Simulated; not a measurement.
# Si₃GeH₁₀: one molecule under many settings

How do the results and run time of Si₃GeH₁₀ respond when the settings are drawn wide?

The runs use an electronic-structure code, Gaussian basis; the settings change from run to run.

### Step 1. The molecule

The geometry comes from an earlier relaxation with PBE0-D4 in a triple-zeta def2 set; it is a stationary point, not always the lowest conformer.

SMILES `[SiH3][SiH2][GeH2][SiH3]`, 14 atoms, charge 0, spin multiplicity 1.

Atoms are counted from 1 here; the program's logs count them from 0.

Bond lengths: Si1–Si2 2.337 Å, Si1–H5 1.488 Å, Si1–H6 1.488 Å, Si1–H7 1.488 Å, Si2–Ge3 2.381 Å, Si2–H8 1.489 Å, Si2–H9 1.490 Å, Ge3–Si4 2.379 Å, Ge3–H10 1.541 Å, Ge3–H11 1.541 Å, Si4–H12 1.487 Å, Si4–H13 1.487 Å, Si4–H14 1.487 Å. Angles: Si2–Si1–H5 109.5°, Si2–Si1–H6 111.6°, Si2–Si1–H7 109.7°, H5–Si1–H6 108.7°, H5–Si1–H7 108.5°, H6–Si1–H7 108.8°, Si1–Si2–Ge3 109.5°, Si1–Si2–H8 110.2°, Si1–Si2–H9 109.6°, Ge3–Si2–H8 110.3°, Ge3–Si2–H9 109.0°, H8–Si2–H9 108.2°, Si2–Ge3–Si4 110.3°, Si2–Ge3–H10 110.4°, Si2–Ge3–H11 109.1°, Si4–Ge3–H10 110.0°, Si4–Ge3–H11 109.3°, H10–Ge3–H11 107.7° and more.

### Step 2. LC-wPBE/def2-TZVP

This run has multiplicity 3, a grid of angular degree 11, a point charge of -1.00 e beside it, the search for lower states set to light.

Input file in.yaml:

```yaml
crystal:
  periodic: [false, false, false]
  atoms:
    - {symbol: Si, position_ang: [-1.713926, 0.688289, 1.523061]}
    - {symbol: Si, position_ang: [-0.245064, -1.100106, 1.198933]}
    - {symbol: Ge, position_ang: [1.554210, -0.407460, -0.198972]}
    - {symbol: Si, position_ang: [0.721848, 0.424563, -2.266719]}
    - {symbol: H, position_ang: [-2.273908, 1.115168, 0.212299]}
    - {symbol: H, position_ang: [-2.837406, 0.317010, 2.424587]}
    - {symbol: H, position_ang: [-0.981163, 1.837566, 2.119537]}
    - {symbol: H, position_ang: [0.274091, -1.582675, 2.508965]}
    - {symbol: H, position_ang: [-0.964963, -2.225354, 0.539663]}
    - {symbol: H, position_ang: [2.519870, -1.580724, -0.453629]}
    - {symbol: H, position_ang: [2.347444, 0.703957, 0.515562]}
    - {symbol: H, position_ang: [-0.101950, -0.618805, -2.932973]}
    - {symbol: H, position_ang: [1.832862, 0.812842, -3.175247]}
    - {symbol: H, position_ang: [-0.131936, 1.615719, -2.015057]}
basis:
  gaussian: {orbitals: def2-TZVP, final_grid: {core_spheres: 5, valence_spheres: 4, degree: 11}, point_charges: [{charge: -1.00, position_ang: [6.329, 0.199, -0.677]}]}
magnetization: {spin_polarized: true, initial_magnetization: 2}
hamiltonian: {xc: {name: LC-wPBE}}
scf: {lower_state_search: light}
output: {forces: true}
```

Started as:

```bash
$ dft run in.yaml --threads 4 --pin off --events-out ev --progress --plain --max-ram 11315MiB
```

The program printed, shortened:

```text
Functional definition: LC-wPBE
  name "LC-wPBE"
  cite "Vydrov & Scuseria, J. Chem. Phys. 125, 234109 (2006) doi:10.1063/1.2409292"
  cite "Heyd & Scuseria, J. Chem. Phys. 120, 7274 (2004) doi:10.1063/1.1668634"
  cite "Ernzerhof & Perdew, J. Chem. Phys. 109, 3313 (1998) doi:10.1063/1.476928"
  cite "Perdew, Burke & Ernzerhof, Phys. Rev. Lett. 77, 3865 (1996) doi:10.1103/PhysRevLett.77.3865"
  parent pbe
[...]
1554 factors; their error is unknown
600 factors; integrals over basis functions are off by at most 1.8e-5 eV
[...]
mean field -80294.20738200 eV, -2950.7576959198 hartree, gradient 3.7e-6 eV, S^2 2.009731; 6 other end points of the search recorded, 0 dependent functions left out
[...]
reference -80294.20738201 eV, -2950.7576959202 hartree; 43, 41 occupied and 176, 178 virtual orbitals, 1554 factors
Total energy: -80294.20738201 eV, -2950.7576959202 hartree
Atom 0 at    -1.713926     0.688289     1.523061 Å, force     0.494423    -0.228430    -0.192476 eV/Å
Atom 1 at    -0.245064    -1.100106     1.198933 Å, force    -2.081635     0.282424     1.108990 eV/Å
Atom 2 at     1.554210    -0.407460    -0.198972 Å, force     2.270113     0.583573    -1.266703 eV/Å
Atom 3 at     0.721848     0.424563    -2.266719 Å, force    -0.439511     0.033467     0.132287 eV/Å
Atom 4 at    -2.273908     1.115168     0.212299 Å, force    -0.040871    -0.223396     0.045288 eV/Å
Atom 5 at    -2.837406     0.317010     2.424587 Å, force    -0.756709     0.412865     0.378916 eV/Å
Atom 6 at    -0.981163     1.837566     2.119537 Å, force    -0.036234    -0.186290     0.133640 eV/Å
Atom 7 at     0.274091    -1.582675     2.508965 Å, force     0.403277     0.085673    -0.193332 eV/Å
Atom 8 at    -0.964963    -2.225354     0.539663 Å, force     0.279493     0.023604    -0.314653 eV/Å
Atom 9 at     2.519870    -1.580724    -0.453629 Å, force     0.405372    -0.365731    -0.112639 eV/Å
Atom 10 at     2.347444     0.703957     0.515562 Å, force    -0.449411    -0.280990     0.116602 eV/Å
Atom 11 at    -0.101950    -0.618805    -2.932973 Å, force     0.012055     0.044997     0.003204 eV/Å
Atom 12 at     1.832862     0.812842    -3.175247 Å, force     0.014618    -0.114526     0.232496 eV/Å
Atom 13 at    -0.131936     1.615719    -2.015057 Å, force     0.039957    -0.068604    -0.070512 eV/Å
Dipole moment:     0.790179    -0.048729    -0.329028 e Å
```

Wall time 17 s (4 threads of Arm Neoverse V2, shared host); peak memory 1.1 GiB.

Largest force 2.664 eV/Å, dipole 4.12 D, ⟨S²⟩ 2.010.

### Step 3. revPBE0/aug-pcseg-2

Set apart from the defaults: D4 dispersion, high accuracy.

Changes to in.yaml since step 2:

```diff
@@ -18,6 +18,5 @@
 basis:
-  gaussian: {orbitals: def2-TZVP, final_grid: {core_spheres: 5, valence_spheres: 4, degree: 11}, point_charges: [{charge: -1.00, position_ang: [6.329, 0.199, -0.677]}]}
-magnetization: {spin_polarized: true, initial_magnetization: 2}
-hamiltonian: {xc: {name: LC-wPBE}}
-scf: {lower_state_search: light}
+  gaussian: {orbitals: aug-pcseg-2}
+hamiltonian: {xc: {name: revPBE0}, dispersion: d4}
+accuracy: high
 output: {forces: true}
```

Same command.

The program printed, shortened:

```text
Functional definition: revPBE0
  name "revPBE0"
  cite "Zhang & Yang, Phys. Rev. Lett. 80, 890 (1998) doi:10.1103/PhysRevLett.80.890"
  cite "Adamo & Barone, J. Chem. Phys. 110, 6158 (1999) doi:10.1063/1.478522"
  cite "Perdew, Burke & Ernzerhof, Phys. Rev. Lett. 77, 3865 (1996) doi:10.1103/PhysRevLett.77.3865"
[...]
6565 factors; integrals over basis functions are off by at most 5.0e-9 eV
[...]
mean field -80308.01384913 eV, -2951.2650742287 hartree, gradient 5.7e-8 eV, S^2 0.000000; 0 other end points of the search recorded, 0 dependent functions left out
[...]
reference -80308.01385772 eV, -2951.2650745443 hartree; 42, 42 occupied and 397, 397 virtual orbitals, 6565 factors
Total energy: -80308.81331811 eV, -2951.2944541717 hartree
Atom 0 at    -1.713926     0.688289     1.523061 Å, force    -0.009087     0.029123    -0.014565 eV/Å
[...]
Atom 4 at    -2.273908     1.115168     0.212299 Å, force    -0.000446    -0.001205    -0.007954 eV/Å
Atom 5 at    -2.837406     0.317010     2.424587 Å, force    -0.010147    -0.007410     0.010394 eV/Å
Atom 6 at    -0.981163     1.837566     2.119537 Å, force     0.007806     0.007928     0.004504 eV/Å
Atom 7 at     0.274091    -1.582675     2.508965 Å, force     0.002706    -0.001823     0.010416 eV/Å
Atom 8 at    -0.964963    -2.225354     0.539663 Å, force    -0.003379    -0.004095    -0.006606 eV/Å
Atom 9 at     2.519870    -1.580724    -0.453629 Å, force    -0.000929    -0.004909    -0.001814 eV/Å
Atom 10 at     2.347444     0.703957     0.515562 Å, force    -0.003277     0.001864    -0.000346 eV/Å
Atom 11 at    -0.101950    -0.618805    -2.932973 Å, force    -0.007377    -0.011401    -0.002633 eV/Å
Atom 12 at     1.832862     0.812842    -3.175247 Å, force     0.013858     0.002246    -0.007727 eV/Å
Atom 13 at    -0.131936     1.615719    -2.015057 Å, force    -0.003625     0.005478     0.004606 eV/Å
Dipole moment:     0.002679    -0.015718     0.004661 e Å
```

It took 100 s on 4 threads of Arm Neoverse V2, shared host; peak memory 7.6 GiB.

Largest force 0.062 eV/Å, dipole 0.08 D.

### Step 4. LC-wPBE/6-31G*

Set apart from the defaults: density fitting with def2-universal-jkfit.

Changes to in.yaml since step 3:

```diff
@@ -18,5 +18,3 @@
 basis:
-  gaussian: {orbitals: aug-pcseg-2}
-hamiltonian: {xc: {name: revPBE0}, dispersion: d4}
-accuracy: high
-output: {forces: true}
+  gaussian: {orbitals: "6-31G*", fitting: {mean_field: def2-universal-jkfit}}
+hamiltonian: {xc: {name: LC-wPBE}}
```

The command is unchanged.

The program printed, shortened:

```text
Functional definition: LC-wPBE
  name "LC-wPBE"
  cite "Vydrov & Scuseria, J. Chem. Phys. 125, 234109 (2006) doi:10.1063/1.2409292"
  cite "Heyd & Scuseria, J. Chem. Phys. 120, 7274 (2004) doi:10.1063/1.1668634"
  cite "Ernzerhof & Perdew, J. Chem. Phys. 109, 3313 (1998) doi:10.1063/1.476928"
  cite "Perdew, Burke & Ernzerhof, Phys. Rev. Lett. 77, 3865 (1996) doi:10.1103/PhysRevLett.77.3865"
  parent pbe
[...]
830 factors; integrals over basis functions are off by at most 7.8e-2 eV
830 factors; integrals over basis functions are off by at most 1.0e-6 eV
[...]
mean field -80290.22483480 eV, -2950.6113400098 hartree, gradient 4.0e-5 eV, S^2 0.000000; 0 other end points of the search recorded, 0 dependent functions left out
reference -80290.22483481 eV, -2950.6113400101 hartree; 42, 42 occupied and 70, 70 virtual orbitals, 830 factors
Total energy: -80290.22483481 eV, -2950.6113400101 hartree
```

It took 1.5 s on 4 threads of Arm Neoverse V2, shared host.

### Step 5. RPA/6-31G

This run has charge +1, multiplicity 2, relativity set to none.

Changes to in.yaml since step 4:

```diff
@@ -18,3 +18,6 @@
 basis:
-  gaussian: {orbitals: "6-31G*", fitting: {mean_field: def2-universal-jkfit}}
-hamiltonian: {xc: {name: LC-wPBE}}
+  gaussian: {orbitals: 6-31G}
+total_charge: 1
+magnetization: {spin_polarized: true, initial_magnetization: 1}
+hamiltonian: {xc: {name: PBE}, pseudopotentials: {relativity: none}}
+correlation: {method: rpa}
```

Launched as before.

The program printed, shortened:

```text
Functional definition: PBE
  name "PBE"
  cite "Perdew, Burke & Ernzerhof, Phys. Rev. Lett. 77, 3865 (1996) doi:10.1103/PhysRevLett.77.3865"
  parent pbe
[...]
990 factors; integrals over basis functions are off by at most 4.3e-4 eV
[...]
mean field -80269.87100286 eV, -2949.8633504824 hartree, gradient 5.2e-6 eV, S^2 0.751527; 10 other end points of the search recorded, 0 dependent functions left out
24 core orbitals not correlated: weight in the atoms' cores, before any rotation towards them, 1.000 or more for the frozen orbitals, at most 0.000 for the correlated occupied ones
reference -80193.69752294 eV, -2947.0640267277 hartree; 18, 17 occupied and 46, 47 virtual orbitals, 990 factors
Total energy: -80212.01851162 eV, -2947.7373106430 hartree
```

Wall time 8.5 s (4 threads of Arm Neoverse V2, shared host).

⟨S²⟩ 0.752.

### Step 6. PBE/def2-mTZVP

Changes to in.yaml since step 5:

```diff
@@ -18,6 +18,3 @@
 basis:
-  gaussian: {orbitals: 6-31G}
-total_charge: 1
-magnetization: {spin_polarized: true, initial_magnetization: 1}
-hamiltonian: {xc: {name: PBE}, pseudopotentials: {relativity: none}}
-correlation: {method: rpa}
+  gaussian: {orbitals: def2-mTZVP}
+hamiltonian: {xc: {name: PBE}}
```

The command is unchanged.

The program printed:

```text
Functional definition: PBE
  name "PBE"
  cite "Perdew, Burke & Ernzerhof, Phys. Rev. Lett. 77, 3865 (1996) doi:10.1103/PhysRevLett.77.3865"
  parent pbe
  parameter kappa = 0.804
  parameter beta = 0.06672455060314922
  exchange = pbe_x(kappa = kappa, mu = beta*pi^2/3)
  correlation = pbe_c(beta = beta)
1425 factors; their error is unknown
mean field evaluation 1: about -80290.4730 eV, gradient 3.0e1 eV
mean field evaluation 2: about -80291.5319 eV, gradient 3.1e1 eV
mean field evaluation 4: about -80292.5176 eV, gradient 9.5e-1 eV
mean field evaluation 8: about -80292.4889 eV, gradient 9.8e-2 eV
mean field evaluation 16: about -80292.4889 eV, gradient 3.1e-5 eV
mean field -80292.48893006 eV, -2950.6945439759 hartree, gradient 3.1e-5 eV, S^2 0.000000; 0 other end points of the search recorded, 0 dependent functions left out
reference -80292.48898769 eV, -2950.6945460938 hartree; 42, 42 occupied and 90, 90 virtual orbitals, 1425 factors
Total energy: -80292.48898769 eV, -2950.6945460938 hartree
```

Run time: 1.4 s. Hardware: 4 threads of Arm Neoverse V2, shared host.

### Step 7. B97/def2-TZVP

Set apart from the defaults: multiplicity 3, density fitting with def2-universal-jkfit, high accuracy.

Changes to in.yaml since step 6:

```diff
@@ -18,3 +18,5 @@
 basis:
-  gaussian: {orbitals: def2-mTZVP}
-hamiltonian: {xc: {name: PBE}}
+  gaussian: {orbitals: def2-TZVP, fitting: {mean_field: def2-universal-jkfit}}
+magnetization: {spin_polarized: true, initial_magnetization: 2}
+hamiltonian: {xc: {name: B97}}
+accuracy: high
```

Launched as before.

The program printed, shortened:

```text
Functional definition: B97
  name "B97"
  cite "Becke, J. Chem. Phys. 107, 8554 (1997) doi:10.1063/1.475007"
[...]
      + integral(e_c_pw_opposite_spin*poly(b97_u_opposite, cos0, cos1, cos2))
830 factors; integrals over basis functions are off by at most 6.2e-1 eV
[...]
mean field -80303.27192696 eV, -2951.0908118030 hartree, gradient 8.5e-8 eV, S^2 2.005313; 10 other end points of the search recorded, 0 dependent functions left out
reference -80303.27193074 eV, -2951.0908119421 hartree; 43, 41 occupied and 176, 178 virtual orbitals, 830 factors
Total energy: -80303.27193074 eV, -2951.0908119421 hartree
```

It took 99 s on 4 threads of Arm Neoverse V2, shared host; peak memory 1.8 GiB.

⟨S²⟩ 2.005.

### Step 8. revPBE/6-31G

Set apart from the defaults: charge -1, multiplicity 2, restricted open-shell orbitals, the search for lower states set to off.

Changes to in.yaml since step 7:

```diff
@@ -18,5 +18,6 @@
 basis:
-  gaussian: {orbitals: def2-TZVP, fitting: {mean_field: def2-universal-jkfit}}
-magnetization: {spin_polarized: true, initial_magnetization: 2}
-hamiltonian: {xc: {name: B97}}
-accuracy: high
+  gaussian: {orbitals: 6-31G}
+total_charge: -1
+magnetization: {spin_polarized: false, initial_magnetization: 1}
+hamiltonian: {xc: {name: revPBE}}
+scf: {lower_state_search: off}
```

Same command.

The program printed, shortened:

```text
Functional definition: revPBE
  name "revPBE"
  cite "Zhang & Yang, Phys. Rev. Lett. 80, 890 (1998) doi:10.1103/PhysRevLett.80.890"
  cite "Perdew, Burke & Ernzerhof, Phys. Rev. Lett. 77, 3865 (1996) doi:10.1103/PhysRevLett.77.3865"
[...]
990 factors; integrals over basis functions are off by at most 4.3e-4 eV
[...]
a density is far from that of the atoms, so the factors are made again for it
1072 factors; integrals over basis functions are off by at most 2.4e-4 eV
mean field -80289.88294499 eV, -2950.5987757911 hartree, gradient 3.1e-6 eV, S^2 0.750000; 0 other end points of the search recorded, 0 dependent functions left out
reference -80289.88302371 eV, -2950.5987786839 hartree; 43, 42 occupied and 45, 46 virtual orbitals, 1072 factors
Total energy: -80289.88302371 eV, -2950.5987786839 hartree
Checks for a lower state left out: stability, starts, cluster_reference, orbital_swaps, neighbouring_geometries, increment
```

It took 2.2 s on 4 threads of Arm Neoverse V2, shared host.

### Step 9. wPBEh/def2-SVP

Set apart from the defaults: high accuracy, the search for lower states set to light.

Changes to in.yaml since step 8:

```diff
@@ -18,6 +18,6 @@
 basis:
-  gaussian: {orbitals: 6-31G}
-total_charge: -1
-magnetization: {spin_polarized: false, initial_magnetization: 1}
-hamiltonian: {xc: {name: revPBE}}
-scf: {lower_state_search: off}
+  gaussian: {orbitals: def2-SVP}
+hamiltonian: {xc: {name: wPBEh}}
+accuracy: high
+scf: {lower_state_search: light}
+output: {forces: true}
```

Same command.

The program printed, shortened:

```text
Functional definition: wPBEh
  name "wPBEh"
  cite "Heyd, Scuseria & Ernzerhof, J. Chem. Phys. 118, 8207 (2003) doi:10.1063/1.1564060"
  cite "Krukau, Vydrov, Izmaylov & Scuseria, J. Chem. Phys. 125, 224106 (2006) doi:10.1063/1.2404663"
  cite "Heyd & Scuseria, J. Chem. Phys. 120, 7274 (2004) doi:10.1063/1.1668634"
  cite "Ernzerhof & Perdew, J. Chem. Phys. 109, 3313 (1998) doi:10.1063/1.476928"
  cite "Perdew, Burke & Ernzerhof, Phys. Rev. Lett. 77, 3865 (1996) doi:10.1103/PhysRevLett.77.3865"
  parent pbe
[...]
2950 factors; integrals over basis functions are off by at most 2.3e-8 eV
139 factors; integrals over basis functions are off by at most 2.3e-9 eV
[...]
mean field -80283.15001059 eV, -2950.3513450156 hartree, gradient 4.9e-8 eV, S^2 0.000000; 0 other end points of the search recorded, 0 dependent functions left out
[...]
Atom 4 at    -2.273908     1.115168     0.212299 Å, force    -0.058109     0.041380    -0.134365 eV/Å
Atom 5 at    -2.837406     0.317010     2.424587 Å, force    -0.110564    -0.043384     0.089572 eV/Å
Atom 6 at    -0.981163     1.837566     2.119537 Å, force     0.074566     0.115889     0.061240 eV/Å
Atom 7 at     0.274091    -1.582675     2.508965 Å, force     0.050717    -0.043659     0.130554 eV/Å
Atom 8 at    -0.964963    -2.225354     0.539663 Å, force    -0.074625    -0.109222    -0.067235 eV/Å
Atom 9 at     2.519870    -1.580724    -0.453629 Å, force     0.025426    -0.036552    -0.005364 eV/Å
Atom 10 at     2.347444     0.703957     0.515562 Å, force     0.025500     0.032953     0.020446 eV/Å
Atom 11 at    -0.101950    -0.618805    -2.932973 Å, force    -0.084332    -0.107598    -0.068171 eV/Å
Atom 12 at     1.832862     0.812842    -3.175247 Å, force     0.116642     0.039026    -0.087934 eV/Å
Atom 13 at    -0.131936     1.615719    -2.015057 Å, force    -0.087166     0.124310     0.024688 eV/Å
Dipole moment:     0.007888    -0.014456     0.003661 e Å
```

It took 8 s on 4 threads of Arm Neoverse V2, shared host; peak memory 0.78 GiB.

Largest force 0.154 eV/Å, dipole 0.08 D.

### Step 10. All runs side by side

```
              level  charge  multiplicity               geometry  functions  energy (eV)   time
  LC-wPBE/def2-TZVP       0             3  relaxed, point charge        219   -80294.207   17 s
revPBE0/aug-pcseg-2       0             1                relaxed        439   -80308.813  100 s
     LC-wPBE/6-31G*       0             1                relaxed        112   -80290.225  1.5 s
          RPA/6-31G       1             2                relaxed         88   -80212.019  8.5 s
     PBE/def2-mTZVP       0             1                relaxed        132   -80292.489  1.4 s
      B97/def2-TZVP       0             3                relaxed        219   -80303.272   99 s
       revPBE/6-31G      -1             2                relaxed         88   -80289.883  2.2 s
     wPBEh/def2-SVP       0             1                relaxed        136   -80283.150    8 s
```

### Step 11. Summary of results

| quantity | value |
| --- | --- |
| runs | 8 |
| quickest | PBE/def2-mTZVP, 1.4 s |
| slowest | revPBE0/aug-pcseg-2, 100 s |
| spread of total energies, same state and geometry | 25.7 eV |
| dipole, same state and geometry | 0.08 to 0.08 D |

In words: revPBE0/aug-pcseg-2 took 71 times as long as PBE/def2-mTZVP. The jobs differ in tasks and options as well as level. Total energies at one charge and spin differ by 26 eV between levels, so only differences within one level mean anything. At the PBE0-D4/def2-TZVP geometry and in the same state, the sound runs without point charges leave forces up to 0.15 eV/Å (wPBEh/def2-SVP).
